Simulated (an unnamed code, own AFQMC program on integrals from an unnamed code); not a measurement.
**The vanadium atom (quartet): quantum Monte Carlo beside coupled cluster, def2-TZVPP**

Aim: compute the vanadium atom (quartet) with auxiliary-field quantum Monte Carlo on the same integrals as coupled cluster, and set the energies side by side.

The runs use the unnamed code, Gaussian basis, and an in-house AFQMC program on its integrals; all values are calculated; def2-TZVPP, frozen cores.

To be run: CCSD(T) on UHF; PBE (unrestricted); CCSDT(Q) on UHF; r2SCAN (unrestricted); PBE0 (unrestricted); B3LYP (unrestricted); wB97M-V (unrestricted); B2PLYP (unrestricted); Phaseless AFQMC, CISD trial on UHF; Phaseless AFQMC, single-determinant trial on UHF; Free-projection AFQMC, CISD trial on UHF.

32 further runs of the same task are left out: 5 that didn't finish, 27 set aside as unsound or not needed.

## 1. The atom

A free atom, in its lowest state of this spin that the program finds.

1 atom, charge 0, spin multiplicity 4.

## 2. CCSD(T) on UHF

File in.yaml:

```yaml
crystal:
  periodic: [false, false, false]
  atoms:
    - {symbol: V, position_ang: [0.000000, 0.000000, 0.000000]}
basis:
  gaussian: {orbitals: def2-TZVPP}
magnetization: {spin_polarized: true, initial_magnetization: 3}
correlation: {method: ccsd_t, electrons: outside_noble_gas, hamiltonian_folder: ham}
```

Run with:

```
$ dft run in.yaml --threads 1 --pin off --events-out ev --progress --plain --max-ram 24576MiB --backend cuda --devices 0, --max-vram 18GiB
```

What it wrote (excerpt; [...] marks lines left out):

```text
Functional definition: HF
  name "HF"
  cite "Fock, Z. Phys. 61, 126 (1930) doi:10.1007/BF01340294"
  parent pbe
[...]
443 factors; integrals over basis functions are off by at most 1.0e-4 eV
[...]
mean field -25656.92388206 eV, -942.8745617779 hartree, gradient 3.3e-6 eV, S^2 3.762238; 20 other end points of the search recorded, 0 dependent functions left out
determinant -25656.92388206 eV, -942.8745617779 hartree, with singles and doubles -25658.91928513 eV, -942.9478914885 hartree
determinant -25656.59176108 eV, -942.8623565571 hartree, with singles and doubles -25658.74658083 eV, -942.9415447222 hartree
determinant -25655.88733970 eV, -942.8364695490 hartree, with singles and doubles -25657.94231323 eV, -942.9119884334 hartree
determinant -25655.00696337 eV, -942.8041163156 hartree, with singles and doubles -25657.17031127 eV, -942.8836178846 hartree
determinant -25654.11919223 eV, -942.7714913278 hartree, with singles and doubles -25656.31101291 eV, -942.8520392521 hartree
determinant -25653.82066734 eV, -942.7605207405 hartree, with singles and doubles -25656.19642993 eV, -942.8478284055 hartree
determinant -25656.92388206 eV, -942.8745617779 hartree, with singles and doubles -25658.89807412 eV, -942.9471119981 hartree
determinant -25656.59176108 eV, -942.8623565571 hartree, with singles and doubles -25658.73448904 eV, -942.9411003572 hartree
9 core orbitals not correlated: weight in the atoms' cores, before any rotation towards them, 1.000 or more for the frozen orbitals, at most 0.000 for the correlated occupied ones
reference -25656.92388206 eV, -942.8745617779 hartree; 4, 1 occupied and 51, 54 virtual orbitals, 443 factors
second order -1.56835598 eV of doubles, -0.00000000 eV of singles
cycle   1  -1.97419253 eV  change   -4.7e-7 eV  update   6.6e-6
cycle   2  -1.97419134 eV  change    1.2e-6 eV  update   6.2e-6
perturbative correction -0.06648409 eV, -0.0024432452 hartree
Total energy: -25658.96455748 eV, -942.9495552165 hartree
```

It took 9 s on 1 × H100 (card shared with other runs) with 1 thread, shared host; peak host memory 0.86 GiB.

From the report: ⟨S²⟩ of the determinant 3.762 (pure quartet: 3.75); correlation -2.0407 eV; T1 0.024; largest double amplitude 0.13.

This run also writes the integrals to the folder ham.

## 3. PBE (unrestricted)

File in.yaml:

```yaml
crystal:
  periodic: [false, false, false]
  atoms:
    - {symbol: V, position_ang: [0.000000, 0.000000, 0.000000]}
basis:
  gaussian: {orbitals: def2-TZVPP}
magnetization: {spin_polarized: true, initial_magnetization: 3}
hamiltonian: {xc: {name: PBE}}
output: {orbitals: {seedname: orbitals}}
```

Run with:

```
$ dft run in.yaml --threads 1 --pin off --events-out ev --progress --plain --max-ram 8192MiB --backend cpu
```

What it wrote (excerpt; [...] marks lines left out):

```text
Functional definition: PBE
  name "PBE"
  cite "Perdew, Burke & Ernzerhof, Phys. Rev. Lett. 77, 3865 (1996) doi:10.1103/PhysRevLett.77.3865"
  parent pbe
[...]
440 factors; their error is unknown
[...]
mean field -25678.02596719 eV, -943.6500491030 hartree, gradient 4.2e-6 eV, S^2 4.336129; 7 other end points of the search recorded, 0 dependent functions left out
reference -25678.02599314 eV, -943.6500500569 hartree; 13, 10 occupied and 51, 54 virtual orbitals, 440 factors
Total energy: -25678.02599314 eV, -943.6500500569 hartree
```

Run time: 12 s. Hardware: 1 thread, shared host; peak memory 0.73 GiB.

From the report: ⟨S²⟩ of the determinant 4.336 (pure quartet: 3.75). The determinant is far from a pure spin state, so its energy mixes those of several spin states (harmless only where they are near-degenerate, as at dissociation).

## 4. CCSDT(Q) on UHF

Changes to in.yaml since step 3:

```diff
@@ -7,3 +7,2 @@
 magnetization: {spin_polarized: true, initial_magnetization: 3}
-hamiltonian: {xc: {name: PBE}}
-output: {orbitals: {seedname: orbitals}}
+correlation: {method: ccsdt_q, electrons: outside_noble_gas}
```

Run with:

```
$ dft run in.yaml --threads 1 --pin off --events-out ev --progress --plain --max-ram 24576MiB --backend cuda --devices 0, --max-vram 18GiB
```

What it wrote (excerpt; [...] marks lines left out):

```text
Functional definition: HF
  name "HF"
  cite "Fock, Z. Phys. 61, 126 (1930) doi:10.1007/BF01340294"
  parent pbe
[...]
687 factors; integrals over basis functions are off by at most 4.4e-8 eV
[...]
mean field -25656.92388264 eV, -942.8745617994 hartree, gradient 3.0e-6 eV, S^2 3.762238; 18 other end points of the search recorded, 0 dependent functions left out
determinant -25656.92388264 eV, -942.8745617994 hartree, with singles and doubles -25658.92009657 eV, -942.9479213082 hartree
determinant -25656.59176169 eV, -942.8623565797 hartree, with singles and doubles -25658.74676075 eV, -942.9415513343 hartree
determinant -25655.88733990 eV, -942.8364695564 hartree, with singles and doubles -25657.94397294 eV, -942.9120494264 hartree
determinant -25655.01405625 eV, -942.8043769739 hartree, with singles and doubles -25657.54122756 eV, -942.8972488069 hartree
determinant -25654.11919290 eV, -942.7714913525 hartree, with singles and doubles -25656.31383421 eV, -942.8521429331 hartree
determinant -25653.81458540 eV, -942.7602972334 hartree, with singles and doubles -25656.23676395 eV, -942.8493106534 hartree
determinant -25656.92388264 eV, -942.8745617994 hartree, with singles and doubles -25658.89806524 eV, -942.9471116717 hartree
determinant -25656.59176169 eV, -942.8623565797 hartree, with singles and doubles -25658.73448101 eV, -942.9411000623 hartree
9 core orbitals not correlated: weight in the atoms' cores, before any rotation towards them, 1.000 or more for the frozen orbitals, at most 0.000 for the correlated occupied ones
reference -25656.92388264 eV, -942.8745617994 hartree; 4, 1 occupied and 51, 54 virtual orbitals, 687 factors
second order -1.56835646 eV of doubles, -0.00000000 eV of singles
cycle   1  -1.81602467 eV  change   -2.5e-1 eV  update   7.1e-2
[...]
cycle  25  -2.06147991 eV  change    1.6e-9 eV  update   5.7e-7
perturbative correction -0.00213953 eV, -0.0000786262 hartree
Total energy: -25658.98750207 eV, -942.9503984148 hartree
```

Wall time 15 s (1 × H100 (card shared with other runs) with 1 thread, shared host); peak host memory 0.87 GiB.

From the report: ⟨S²⟩ of the determinant 3.762 (pure quartet: 3.75); correlation -2.0636 eV; T1 0.025; largest double amplitude 0.12.

## 5. r2SCAN (unrestricted)

Changes to in.yaml since step 4:

```diff
@@ -7,2 +7,2 @@
 magnetization: {spin_polarized: true, initial_magnetization: 3}
-correlation: {method: ccsdt_q, electrons: outside_noble_gas}
+hamiltonian: {xc: {name: r2SCAN}}
```

Run with:

```
$ dft run in.yaml --threads 1 --pin off --events-out ev --progress --plain --max-ram 8192MiB --backend cpu
```

What it wrote (excerpt; [...] marks lines left out):

```text
Functional definition: r2SCAN
  name "r2SCAN"
  cite "Furness, Kaplan, Ning, Perdew & Sun, J. Phys. Chem. Lett. 11, 8208 (2020) doi:10.1021/acs.jpclett.0c02405"
  cite "Furness, Kaplan, Ning, Perdew & Sun, J. Phys. Chem. Lett. 11, 9248 (2020) doi:10.1021/acs.jpclett.0c03077"
  parent r2scan
[...]
440 factors; their error is unknown
[...]
mean field -25683.60098227 eV, -943.8549271285 hartree, gradient 1.2e-5 eV, S^2 4.291124; 1 other end points of the search recorded, 0 dependent functions left out
reference -25683.60100481 eV, -943.8549279567 hartree; 13, 10 occupied and 51, 54 virtual orbitals, 440 factors
Total energy: -25683.60100481 eV, -943.8549279567 hartree
```

It took 21 s on 1 thread, shared host; peak memory 0.73 GiB.

From the report: ⟨S²⟩ of the determinant 4.291 (pure quartet: 3.75). The determinant is far from a pure spin state, so its energy mixes those of several spin states (harmless only where they are near-degenerate, as at dissociation).

## 6. PBE0 (unrestricted)

Changes to in.yaml since step 5:

```diff
@@ -7,2 +7,3 @@
 magnetization: {spin_polarized: true, initial_magnetization: 3}
-hamiltonian: {xc: {name: r2SCAN}}
+hamiltonian: {xc: {name: PBE0}}
+output: {orbitals: {seedname: orbitals}}
```

The command is unchanged.

What it wrote (excerpt; [...] marks lines left out):

```text
Functional definition: PBE0
  name "PBE0"
  cite "Adamo & Barone, J. Chem. Phys. 110, 6158 (1999) doi:10.1063/1.478522"
  cite "Perdew, Burke & Ernzerhof, Phys. Rev. Lett. 77, 3865 (1996) doi:10.1103/PhysRevLett.77.3865"
  parent pbe
[...]
528 factors; their error is unknown
[...]
mean field -25678.86347429 eV, -943.6808269213 hartree, gradient 2.8e-6 eV, S^2 4.062444; 16 other end points of the search recorded, 0 dependent functions left out
reference -25678.86349353 eV, -943.6808276283 hartree; 13, 10 occupied and 51, 54 virtual orbitals, 528 factors
Total energy: -25678.86349353 eV, -943.6808276283 hartree
```

It took 20 s on 1 thread, shared host; peak memory 1.6 GiB.

From the report: ⟨S²⟩ of the determinant 4.062 (pure quartet: 3.75).

## 7. B3LYP (unrestricted)

Changes to in.yaml since step 6:

```diff
@@ -7,3 +7,2 @@
 magnetization: {spin_polarized: true, initial_magnetization: 3}
-hamiltonian: {xc: {name: PBE0}}
-output: {orbitals: {seedname: orbitals}}
+hamiltonian: {xc: {name: B3LYP}}
```

Same command.

What it wrote (excerpt; [...] marks lines left out):

```text
Functional definition: B3LYP
  name "B3LYP"
  cite "Stephens, Devlin, Chabalowski & Frisch, J. Phys. Chem. 98, 11623 (1994) doi:10.1021/j100096a001"
  cite "Becke, Phys. Rev. A 38, 3098 (1988) doi:10.1103/PhysRevA.38.3098"
  cite "Lee, Yang & Parr, Phys. Rev. B 37, 785 (1988) doi:10.1103/PhysRevB.37.785"
  cite "Vosko, Wilk & Nusair, Can. J. Phys. 58, 1200 (1980) doi:10.1139/p80-159"
[...]
520 factors; their error is unknown
[...]
mean field -25685.19999938 eV, -943.9136899234 hartree, gradient 8.2e-6 eV, S^2 4.009044; 16 other end points of the search recorded, 0 dependent functions left out
reference -25685.20014334 eV, -943.9136952138 hartree; 13, 10 occupied and 51, 54 virtual orbitals, 520 factors
Total energy: -25685.20014334 eV, -943.9136952138 hartree
```

Wall time 26 s (1 thread, shared host); peak memory 1.6 GiB.

From the report: ⟨S²⟩ of the determinant 4.009 (pure quartet: 3.75).

(Part 1 of 2 ends here.)

Hardware for the timed runs behind this: 1 to 2 threads (processor not recorded), plus one NVIDIA H100 GPU for 3 of the runs. Some GPUs were shared with other jobs. The unnamed code was a development build.
